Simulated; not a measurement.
# ScCo3B2: one candidate structure, part 2 of 2

Where does ScCo3B2 go from the start given, structure reported for this formula (P6/mmm, No. 191)?

DFT PBEsol, scalar-relativistic, plane waves, PAW.

## 4. Full relaxation

Input file input.yaml:

```yaml
crystal:
  lattice:
    - [4.8335518034, 0.0, 0.0]
    - [-2.4167759017, 4.1859786522, 0.0]
    - [0.0, 0.0, 2.9400573172]
  atoms:
    - { symbol: Sc, position: [0.0, 0.0, 0.0] }
    - { symbol: Co, position: [0.5, 0.0, 0.5] }
    - { symbol: Co, position: [0.5, 0.5, 0.5] }
    - { symbol: Co, position: [0.0, 0.5, 0.5] }
    - { symbol: B, position: [0.3333333333, 0.6666666667, 0.0] }
    - { symbol: B, position: [0.6666666667, 0.3333333333, 0.0] }
basis:
  ecutwfc: 420
kpoints:
  mp_grid: { grid: [12, 12, 12] }
hamiltonian:
  xc: pbesol
scf:
  occupations: { method: gaussian, width: 0.1 }
output:
  forces: true
  stress: true
  eigenvalues: true
relax:
  adjacent_minimum: "off"
  f_tol: 0.01
  max_steps: 80
  cell: { stress_tol: 0.05 }
```

The run is started by

```console
$ dft run input.yaml --threads 1 --pin off --max-ram 2560MiB --backend cpu --events-out ev --progress --plain --runs-dir out
```

Standard output:

```text
Warning: RAYON_NUM_THREADS=1 ignored (pool sized by the plan → 1); use --threads N
Engine: dft, aarch64-unknown-linux-gnu
Pseudopotentials: kind: paw
Pseudopotential: Sc, paw, valence charge 11, recommended cutoff 420 eV (normal), Sc.paw
Pseudopotential: Co, paw, valence charge 17, recommended cutoff 420 eV (normal), Co.paw
Pseudopotential: B, paw, valence charge 3, recommended cutoff 420 eV (normal), B.paw
Functional definition: PBEsol
  exchange = pbesol_x
  correlation = pbesol_c
Crystal: 6 atoms, lattice volume = 59.487 Å³
Basis set: ecut = 420 eV, 1137 PW (Γ), exchange–correlation on 72×72×40 points (8 copies of the dense FFT grid, shifted against one another)
Bands: 41, of which v1, the nominal top of the filled ones, is band 34 counted from 1 (33 counted from 0)
Symmetry: 24 space group operations
Space group: P6/mmm (ITA 191), of the structure as read, at distance tolerance 3.9e-5 Å
k-points: 133 of 1728
Non-local potential: Sc, projectors of the file, l = 0: 3, l = 1: 2, l = 2: 3, l = 3: 1
Non-local potential: Co, projectors of the file, l = 0: 3, l = 1: 2, l = 2: 3, l = 3: 1
Non-local potential: B, projectors of the file, l = 0: 2, l = 1: 2, l = 2: 1
PAW form: soft (Blöchl's): semilocal exchange-correlation on the pseudo side does not see the compensation charge
PAW frozen core: Sc, regenerated for the run's functional, and the local potential with it (the file was generated under x = pbe(κ = 0.804, μ = 0.2195149727645171), c = pbe(β = 0.06672455060314922))
PAW frozen core: Co, regenerated for the run's functional, and the local potential with it (the file was generated under x = pbe(κ = 0.804, μ = 0.2195149727645171), c = pbe(β = 0.06672455060314922))
PAW frozen core: B, regenerated for the run's functional, and the local potential with it (the file was generated under x = pbe(κ = 0.804, μ = 0.2195149727645171), c = pbe(β = 0.06672455060314922))
PAW one-centre angular grid: Sc, 590 points (default); XC on 64 Gauss nodes
PAW one-centre angular grid: Co, 590 points (default); XC on 64 Gauss nodes
PAW one-centre angular grid: B, 110 points (default); XC on 64 Gauss nodes
Initial density: superposition of atomic densities (neutral atoms: chi_scale 0, normalization atom), corrected by the library's trained network
Initial wavefunctions: pseudopotential atomic-orbital guess
Functional: x = pbesol(κ = 0.804, μ = 0.12345679012345678), c = pbesol(β = 0.046)
SCF iter   1: F=—  HF=-17699.384603 eV  |F-HF|=—  |Δ(HF+E_count)|=         —  Δρ=1.86e-2  dr2=1.23e-1  ethr=1.77e-3  ⟨swp⟩=5.3  Hψ=18459  notcnv=0
preconditioner: auto → Kerker (q_TF=auto, 2.790 Å⁻¹)  [metal: Δε(μ)=0.031 eV  Ē_g=8.849 eV  σ=0.100 eV  W_gap=0.17  n_scr=26 (ndim 8)  ℏωp=31.2 eV  f_vac=0.000  D(μ)=2.63/eV (n_scr^D=26)]
SCF iter   2: F=—  HF=-17699.368179 eV  |F-HF|=—  |Δ(HF+E_count)|=   1.64e-2  Δρ=4.01e-3  dr2=7.10e-3  ethr=1.81e-4  ⟨swp⟩=2.8  Hψ=9093  notcnv=0  defer=231
SCF iter   3: F=—  HF=-17699.366963 eV  |F-HF|=—  |Δ(HF+E_count)|=   1.22e-3  Δρ=1.27e-3  dr2=1.01e-3  ethr=1.04e-5  ⟨swp⟩=1.2  Hψ=5541  notcnv=0  defer=231
SCF iter   4: F=—  HF=-17699.366702 eV  |F-HF|=—  |Δ(HF+E_count)|=   2.60e-4  Δρ=2.63e-4  dr2=4.23e-5  ethr=1.49e-6  ⟨swp⟩=2.0  Hψ=7304  notcnv=0  defer=231
SCF iter   5: F=—  HF=-17699.366615 eV  |F-HF|=—  |Δ(HF+E_count)|=   8.74e-5  Δρ=8.17e-5  dr2=1.86e-6  ethr=6.23e-8  ⟨swp⟩=2.0  Hψ=7418  notcnv=0  defer=231
SCF iter   6: F=—  HF=-17699.366615 eV  |F-HF|=—  |Δ(HF+E_count)|=   2.90e-7  Δρ=3.80e-5  dr2=7.38e-7  ethr=2.74e-9  ⟨swp⟩=2.0  Hψ=9768  notcnv=0  defer=231
SCF iter   7: F=—  HF=-17699.366615 eV  |F-HF|=—  |Δ(HF+E_count)|=   4.63e-8  Δρ=2.13e-5  dr2=2.57e-7  ethr=1.09e-9  ⟨swp⟩=1.7  Hψ=7708  notcnv=0  defer=231
SCF iter   8: F=-17699.366615 eV  HF=-17699.366615 eV  |F-HF|=2.04e-9  |Δ(HF+E_count)|=   3.05e-8  Δρ=2.72e-6  dr2=2.95e-9  ethr=1.47e-10  ⟨swp⟩=7.7  Hψ=18650  notcnv=0
SCF 1 converged in 8 iterations: F = -17699.366615 eV  dr2 = 2.95e-9
relax step   1: F+E_penalty+E_count = -17699.36661473 eV  Δ(F+E_penalty+E_count) = +0.000e0 eV  max|allowed force component| = 3.392e-17 eV/Å  Δτ_max = 0.0000 Å  P = +0.138 GPa  Ω = 59.487 Å³  (8 SCF iters, dr2 threshold 1.00e-7 eV, accepted)
Crystal: 6 atoms, lattice volume = 59.525 Å³
Basis set: ecut = 420 eV, 1155 PW (Γ), exchange–correlation on 72×72×40 points (8 copies of the dense FFT grid, shifted against one another)
Initial density: handed on by an earlier stage of this run
Initial wavefunctions: those handed on with the density
iter 1 solved again at ethr=2.34e-8 eV; its pass at ethr=3.10e-3 eV (dr2=1.59e-5 eV) is discarded
SCF iter   1: F=—  HF=-17699.367040 eV  |F-HF|=—  |Δ(HF+E_count)|=         —  Δρ=2.46e-4  dr2=1.78e-5  ethr=2.34e-8  ⟨swp⟩=3.0  Hψ=27437  notcnv=0
preconditioner: auto → Kerker (q_TF=auto, 2.789 Å⁻¹)  [metal: Δε(μ)=0.016 eV  Ē_g=8.847 eV  σ=0.100 eV  W_gap=0.09  n_scr=26 (ndim 8)  ℏωp=31.2 eV  f_vac=0.000  D(μ)=2.50/eV (n_scr^D=26)]
SCF iter   2: F=—  HF=-17699.366951 eV  |F-HF|=—  |Δ(HF+E_count)|=   8.83e-5  Δρ=1.22e-4  dr2=5.62e-6  ethr=2.34e-8  ⟨swp⟩=2.1  Hψ=6914  notcnv=0
iter 3 did not close the SCF: its close was put off for the readings that it lacked (scf_convergence_deferred on its scf_iter line)
SCF iter   3: F=-17699.366949 eV  HF=-17699.366950 eV  |F-HF|=4.06e-7  |Δ(HF+E_count)|=   1.75e-6  Δρ=3.02e-5  dr2=5.94e-7  ethr=8.26e-9  ⟨swp⟩=2.1  Hψ=6722  notcnv=0
iter 4 did not close the SCF: its close was put off for the readings that it lacked (scf_convergence_deferred on its scf_iter line)
SCF iter   4: F=-17699.366949 eV  HF=-17699.366949 eV  |F-HF|=1.38e-7  |Δ(HF+E_count)|=   1.96e-7  Δρ=1.58e-5  dr2=1.46e-7  ethr=8.74e-10  ⟨swp⟩=2.0  Hψ=7814  notcnv=0
iter 5 did not close the SCF: its close was put off for the readings that it lacked (scf_convergence_deferred on its scf_iter line)
SCF iter   5: F=-17699.366949 eV  HF=-17699.366949 eV  |F-HF|=5.57e-10  |Δ(HF+E_count)|=   1.39e-8  Δρ=2.85e-6  dr2=2.51e-9  ethr=2.14e-10  ⟨swp⟩=2.1  Hψ=6868  notcnv=0
SCF iter   6: F=-17699.366949 eV  HF=-17699.366949 eV  |F-HF|=1.20e-10  |Δ(HF+E_count)|=  5.46e-11  Δρ=7.60e-7  dr2=1.46e-10  ethr=3.69e-12  ⟨swp⟩=1.1  Hψ=13475  notcnv=0
SCF 2 converged in 6 iterations: F = -17699.366949 eV  dr2 = 1.46e-10
relax step   2: F+E_penalty+E_count = -17699.36694929 eV  Δ(F+E_penalty+E_count) = -3.346e-4 eV  max|allowed force component| = 4.472e-17 eV/Å  Δτ_max = 0.0000 Å  P = -0.015 GPa  Ω = 59.525 Å³  energy of the carried Pulay correction = -4.771e-5 eV  (6 SCF iters, dr2 threshold 6.00e-7 eV, accepted)
Crystal: 6 atoms, lattice volume = 59.507 Å³
iter 1 solved again at ethr=1.54e-7 eV; its pass at ethr=3.10e-3 eV (dr2=1.05e-4 eV) is discarded
SCF iter   1: F=—  HF=-17699.367239 eV  |F-HF|=—  |Δ(HF+E_count)|=         —  Δρ=4.65e-4  dr2=1.01e-4  ethr=1.54e-7  ⟨swp⟩=2.4  Hψ=22978  notcnv=0
preconditioner: auto → Kerker (q_TF=auto, 2.790 Å⁻¹)  [metal: Δε(μ)=0.026 eV  Ē_g=8.849 eV  σ=0.100 eV  W_gap=0.15  n_scr=26 (ndim 8)  ℏωp=31.2 eV  f_vac=0.000  D(μ)=2.42/eV (n_scr^D=26)]
SCF iter   2: F=—  HF=-17699.367146 eV  |F-HF|=—  |Δ(HF+E_count)|=   9.26e-5  Δρ=2.00e-4  dr2=2.12e-5  ethr=1.48e-7  ⟨swp⟩=1.0  Hψ=5461  notcnv=0
SCF iter   3: F=—  HF=-17699.367142 eV  |F-HF|=—  |Δ(HF+E_count)|=   4.78e-6  Δρ=8.23e-5  dr2=3.94e-6  ethr=3.12e-8  ⟨swp⟩=2.3  Hψ=7700  notcnv=0
iter 4 did not close the SCF: its close was put off for the readings that it lacked (scf_convergence_deferred on its scf_iter line)
SCF iter   4: F=-17699.367141 eV  HF=-17699.367141 eV  |F-HF|=6.56e-8  |Δ(HF+E_count)|=   6.13e-7  Δρ=1.70e-5  dr2=1.29e-7  ethr=5.79e-9  ⟨swp⟩=2.1  Hψ=6905  notcnv=0
iter 5 did not close the SCF: its close was put off for the readings that it lacked (scf_convergence_deferred on its scf_iter line)
SCF iter   5: F=-17699.367141 eV  HF=-17699.367141 eV  |F-HF|=7.78e-9  |Δ(HF+E_count)|=   4.46e-8  Δρ=4.11e-6  dr2=7.23e-9  ethr=1.90e-10  ⟨swp⟩=2.0  Hψ=7702  notcnv=0
SCF iter   6: F=-17699.367141 eV  HF=-17699.367141 eV  |F-HF|=6.69e-10  |Δ(HF+E_count)|=  2.00e-10  Δρ=1.61e-6  dr2=1.18e-9  ethr=1.06e-11  ⟨swp⟩=1.9  Hψ=14891  notcnv=0
SCF 3 converged in 6 iterations: F = -17699.367141 eV  dr2 = 1.18e-9
relax step   3: F+E_penalty+E_count = -17699.36714093 eV  Δ(F+E_penalty+E_count) = -1.916e-4 eV  max|allowed force component| = 9.252e-17 eV/Å  Δτ_max = 0.0000 Å  P = +0.066 GPa  Ω = 59.507 Å³  energy of the carried Pulay correction = -3.236e-5 eV  (6 SCF iters, dr2 threshold 3.54e-7 eV, accepted)
Crystal: 6 atoms, lattice volume = 59.532 Å³
iter 1 solved again at ethr=2.57e-8 eV; its pass at ethr=3.10e-3 eV (dr2=1.75e-5 eV) is discarded
SCF iter   1: F=—  HF=-17699.367200 eV  |F-HF|=—  |Δ(HF+E_count)|=         —  Δρ=1.91e-4  dr2=1.73e-5  ethr=2.57e-8  ⟨swp⟩=2.2  Hψ=21920  notcnv=0
preconditioner: auto → Kerker (q_TF=auto, 2.789 Å⁻¹)  [metal: Δε(μ)=0.024 eV  Ē_g=8.848 eV  σ=0.100 eV  W_gap=0.14  n_scr=26 (ndim 8)  ℏωp=31.2 eV  f_vac=0.000  D(μ)=2.42/eV (n_scr^D=26)]
SCF iter   2: F=—  HF=-17699.367116 eV  |F-HF|=—  |Δ(HF+E_count)|=   8.35e-5  Δρ=4.97e-5  dr2=1.61e-6  ethr=2.54e-8  ⟨swp⟩=1.6  Hψ=5597  notcnv=0
SCF iter   3: F=—  HF=-17699.367116 eV  |F-HF|=—  |Δ(HF+E_count)|=   2.66e-7  Δρ=1.58e-5  dr2=1.82e-7  ethr=2.37e-9  ⟨swp⟩=2.0  Hψ=6070  notcnv=0
SCF iter   4: F=—  HF=-17699.367116 eV  |F-HF|=—  |Δ(HF+E_count)|=   1.12e-8  Δρ=8.44e-6  dr2=3.07e-8  ethr=2.67e-10  ⟨swp⟩=2.0  Hψ=7780  notcnv=0
iter 5 did not close the SCF: its close was put off for the readings that it lacked (scf_convergence_deferred on its scf_iter line)
SCF iter   5: F=-17699.367116 eV  HF=-17699.367116 eV  |F-HF|=5.20e-10  |Δ(HF+E_count)|=   4.13e-9  Δρ=9.57e-7  dr2=7.74e-10  ethr=4.51e-11  ⟨swp⟩=2.2  Hψ=7093  notcnv=0
SCF iter   6: F=-17699.367116 eV  HF=-17699.367116 eV  |F-HF|=8.37e-11  |Δ(HF+E_count)|=  1.53e-10  Δρ=3.93e-7  dr2=9.69e-11  ethr=1.14e-12  ⟨swp⟩=2.0  Hψ=16223  notcnv=0
SCF 4 converged in 6 iterations: F = -17699.367116 eV  dr2 = 9.69e-11
relax step   4: F+E_penalty+E_count = -17699.36711604 eV  Δ(F+E_penalty+E_count) = +2.489e-5 eV  max|allowed force component| = 1.280e-16 eV/Å  Δτ_max = 0.0000 Å  P = -0.035 GPa  Ω = 59.532 Å³  energy of the carried Pulay correction = -6.032e-5 eV  (6 SCF iters, dr2 threshold 2.00e-8 eV, accepted)
Initial wavefunctions: pseudopotential atomic-orbital guess (no wavefunctions were taken with the density)
iter 1 solved again at ethr=1.94e-7 eV; its pass at ethr=3.10e-3 eV (dr2=1.32e-4 eV) is discarded
SCF iter   1: F=—  HF=-17699.367270 eV  |F-HF|=—  |Δ(HF+E_count)|=         —  Δρ=2.16e-4  dr2=5.86e-7  ethr=1.94e-7  ⟨swp⟩=3.2  Hψ=31557  notcnv=0
preconditioner: auto → Kerker (q_TF=auto, 2.789 Å⁻¹)  [metal: Δε(μ)=0.025 eV  Ē_g=8.848 eV  σ=0.100 eV  W_gap=0.14  n_scr=26 (ndim 8)  ℏωp=31.2 eV  f_vac=0.000  D(μ)=2.43/eV (n_scr^D=26)]
SCF iter   2: F=—  HF=-17699.367197 eV  |F-HF|=—  |Δ(HF+E_count)|=   7.25e-5  Δρ=1.10e-4  dr2=1.65e-7  ethr=8.62e-10  ⟨swp⟩=2.0  Hψ=9049  notcnv=0
SCF iter   3: F=—  HF=-17699.367200 eV  |F-HF|=—  |Δ(HF+E_count)|=   2.64e-6  Δρ=4.04e-6  dr2=5.14e-9  ethr=2.42e-10  ⟨swp⟩=1.0  Hψ=5453  notcnv=0
SCF iter   4: F=—  HF=-17699.367200 eV  |F-HF|=—  |Δ(HF+E_count)|=  2.51e-10  Δρ=9.89e-7  dr2=2.78e-10  ethr=7.55e-12  ⟨swp⟩=2.0  Hψ=7374  notcnv=0
SCF iter   5: F=—  HF=-17699.367200 eV  |F-HF|=—  |Δ(HF+E_count)|=  8.00e-11  Δρ=4.21e-7  dr2=8.24e-11  ethr=1.00e-12  ⟨swp⟩=1.1  Hψ=5561  notcnv=0
SCF iter   6: F=-17699.367200 eV  HF=-17699.367200 eV  |F-HF|=1.09e-11  |Δ(HF+E_count)|=    0.00e0  Δρ=1.69e-7  dr2=1.36e-11  ethr=1.00e-12  ⟨swp⟩=4.0  Hψ=16190  notcnv=0
SCF 5 converged in 6 iterations: F = -17699.367200 eV  dr2 = 1.36e-11
relax step   5: F+E_penalty+E_count = -17699.36719983 eV  Δ(F+E_penalty+E_count) = -8.379e-5 eV  max|allowed force component| = 1.758e-16 eV/Å  Δτ_max = 0.0000 Å  P = -0.032 GPa  Ω = 59.532 Å³  stress off target by 3.72e-2 GPa  SCF on the basis re-selected at this cell (its energy is not comparable with the rows above)  (6 SCF iters)
basis re-selected at this cell: Δ(F+E_penalty+E_count) = -8.379e-5 eV, ΔP = +0.003 GPa vs the last step (what re-selecting the basis moved, of the pressure what is left beyond the Pulay correction that the steps carried, after the strain that the cell walked since its last selection, with what the two solves' SCF thresholds leave and, on support functions, any second-order correction that the steps lacked; it is no measure of the basis error at this ecutwfc). This SCF's stress stands 3.72e-2 GPa from its target on what of the cell is left free (relax.cell.stress_tol is 5.00e-2 GPa) and its largest allowed force component is 1.76e-16 eV/Å (relax.f_tol is 1.00e-2 eV/Å): within both
SCF converged after 6 iterations
Free energy (F): -17699.367200 eV
Harris-Foulkes:  -17699.367200 eV  (|F-HF|=1.09e-11)
Internal energy: -17699.355074 eV  (E = F + TS)
E sigma→0 (E₀):  -17699.361137 eV
Entropy (-TS):   -0.012125 eV (-2.021 meV/atom)
Fermi energy:    16.524026 eV
--- Per-component energies (eV) ---
  E_band       = -863.636239
  E_kinetic    = 1736.471664
  E_local      = -10633.524217  (includes V_loc(G=0)·N_el)
  E_nonlocal   = 1467.153687
  E_hartree    = 4488.265803
  E_xc         = -648.320883
  E_vxc        = -828.685469  (∫ρ·V_xc dr)
  E_paw        = -5529.104066  (= ΣΔE_a)
  E_vpaw       = -1581.583279  (= ΣTr[D̂ρ^β])
  E_aug_tail   = 0.000219  (compensation charges beyond the density's cutoff)
  E_ewald      = -8581.020984
  E_core_change = 0.723705  (= ΣΔE_core)
  E_smearing   = -0.012125  (= −TS)
  E_closure    = 0.000000  (closes the sum)
  Σ components = -17699.367200   (vs F -17699.367200, Δ=0.00e0)
--- Forces (eV/Å), atoms counted from 1 ---
  atom   1  Sc     0.00000000    -0.00000000     0.00000000
  atom   2  Co     0.00000000     0.00000000     0.00000000
  atom   3  Co    -0.00000000    -0.00000000     0.00000000
  atom   4  Co     0.00000000     0.00000000     0.00000000
  atom   5  B     -0.00000000     0.00000000     0.00000000
  atom   6  B     -0.00000000    -0.00000000    -0.00000000
  max |Σ_I F_I| component: 2.78e-17 eV/Å
--- Stress (GPa, compression-positive) ---
       -0.029748       0.000000      -0.000000
       -0.000000      -0.029748      -0.000000
       -0.000000      -0.000000      -0.037198
  P = ⅓ Tr σ = -0.0322 GPa (-0.322 kbar)
--- Band table (eV; the first three rows and the last of 133) ---
  k-point 0: bands = ["-78.0884", "-78.0469", "-78.0469", "-41.9043", "-41.6362", "-41.6362", "-41.5535", "-41.5138", "-41.5138", "-41.2597", "-41.2597", "-41.1615", "-32.2233", "-10.9525", "-10.9525", "-10.7279", "5.1768", "10.6218", "10.6234", "10.6234", "11.8503", "12.2494", "12.7635", "13.7530", "13.7530", "14.6461", "14.6461", "15.3366", "15.3366", "15.7695", "15.7695", "15.8874", "15.8874", "16.1861", "17.1531", "17.7042", "17.9377", "18.2696", "18.2696", "20.6048", "20.6048"]
  k-point 1: bands = ["-78.0882", "-78.0468", "-78.0468", "-41.9041", "-41.6359", "-41.6359", "-41.5558", "-41.5160", "-41.5160", "-41.2595", "-41.2595", "-41.1614", "-32.2184", "-10.9479", "-10.9479", "-10.7685", "5.2927", "10.4278", "10.7461", "10.7461", "12.0808", "12.2366", "12.7634", "13.7789", "13.7789", "14.2431", "14.2431", "15.6447", "15.6447", "15.7848", "15.7848", "15.9259", "15.9259", "16.1565", "17.1539", "17.4686", "18.1271", "18.2119", "18.2119", "20.4928", "20.4928"]
  k-point 2: bands = ["-78.0878", "-78.0464", "-78.0464", "-41.9035", "-41.6353", "-41.6353", "-41.5622", "-41.5219", "-41.5219", "-41.2590", "-41.2590", "-41.1610", "-32.2050", "-10.9356", "-10.9356", "-10.8780", "5.6350", "10.0651", "11.1060", "11.1060", "12.0528", "12.5477", "12.8603", "13.6725", "13.6725", "13.8498", "13.8498", "15.6824", "15.6824", "15.8272", "15.8272", "16.0771", "16.2394", "16.2394", "16.9732", "17.1562", "18.0269", "18.0269", "18.5939", "20.3963", "20.3963"]
  k-point 132: bands = ["-78.0656", "-78.0656", "-78.0448", "-41.7617", "-41.7617", "-41.6150", "-41.5671", "-41.5671", "-41.5462", "-41.2754", "-41.2143", "-41.2143", "-32.1499", "-11.3041", "-10.8853", "-10.8853", "9.1144", "9.1144", "10.7530", "10.7530", "11.6845", "13.1002", "13.1002", "13.7241", "13.7241", "13.9312", "14.0902", "15.1960", "15.5488", "15.5488", "15.6002", "15.6002", "15.9862", "15.9862", "16.1704", "16.7734", "17.5861", "19.5671", "19.5671", "19.7830", "19.7830"]
--- Relaxed structure (4 steps of the walk, 4 accepted, 1 SCFs on fresh bases) ---
  F+E_penalty+E_count = -17699.36719983 eV   max|allowed force component| = 1.758e-16 eV/Å   (the final SCF, on the basis selected at the relaxed cell)
  cell:  # Å, volume = 59.5318 Å³
    - [4.84236604289093, -1.311585151404604e-33, 3.2541222506439986e-34]
    - [-2.421183021445465, 4.193612007566672, 9.473448100755818e-34]
    - [1.979353138906963e-34, 7.796536028061015e-34, 2.931588285169149]
  atoms:
    - { symbol: Sc, position: [1.3104977749740548e-35, 3.2989143850942353e-35, -2.0590230357872116e-84] }
    - { symbol: Co, position: [0.5, 8.54682419382765e-36, 0.49999999999999994] }
    - { symbol: Co, position: [0.5, 0.5, 0.49999999999999994] }
    - { symbol: Co, position: [-6.691651618291941e-35, 0.5, 0.49999999999999994] }
    - { symbol: B, position: [0.33333333333333337, 0.6666666666666669, -4.276423536147513e-50] }
    - { symbol: B, position: [0.6666666666666667, 0.33333333333333337, -2.1382117680737565e-50] }
```

It took 1.8 min on 1 thread of Arm Neoverse V1, shared host; peak memory 0.54 GiB.

Step by step:

| step | E - E(step 1) (eV/cell) | largest force component (eV/Å) | pressure (GPa) | volume (Å³) |
| --- | --- | --- | --- | --- |
| 1 | 0.0000 | 0.0000 | 0.14 | 59.49 |
| 2 | -0.0003 | 0.0000 | -0.01 | 59.52 |
| 3 | -0.0005 | 0.0000 | 0.07 | 59.51 |
| 4 | -0.0005 | 0.0000 | -0.03 | 59.53 |
| 5 | -0.0006 | 0.0000 | -0.03 | 59.53 |

Step 1 is the start. Step 5 repeats the geometry before it on a plane-wave basis chosen anew for that cell, so its energy need not be comparable with the rows above.

|  | before | after | change |
| --- | --- | --- | --- |
| a (Å) | 4.834 | 4.842 | +0.2 % |
| b (Å) | 4.834 | 4.842 | +0.2 % |
| c (Å) | 2.940 | 2.932 | -0.3 % |
| volume (Å³/atom) | 9.91 | 9.92 | +0.1 % |
| shortest distance (Å) | 2.027 | 2.025 | -0.1 % |
| space group (0.01 Å) | P6/mmm | P6/mmm | same |

Forces and stress were held to the start's 24 operations: a distortion of lower symmetry was not tested.

## 5. Results

The summary covers parts 1 to 2. Changes of volume or cell count from the first structure of part 1.

Formation energies count from the elements, computed with the same settings in runs not shown here.

```
                          quantity                                                                       value
                              cell  a = 4.842 Å, b = 4.842 Å, c = 2.932 Å, α = 90.00°, β = 90.00°, γ = 120.00°
                       space group                                                            P6/mmm (No. 191)
                            volume                                                                9.92 Å³/atom
                   gap on the mesh                                                                none (metal)
formation energy from the elements                                                              -0.613 eV/atom
```

What this shows: The space group stayed P6/mmm, and from the first guess the volume went from 10.27 to 9.92 Å³/atom. With -0.61 eV/atom it lies under the elements, which doesn't yet make it stable against other compounds of them. A spin-polarised run here lost its starting moments, which speaks against magnetism, though one start doesn't rule it out.
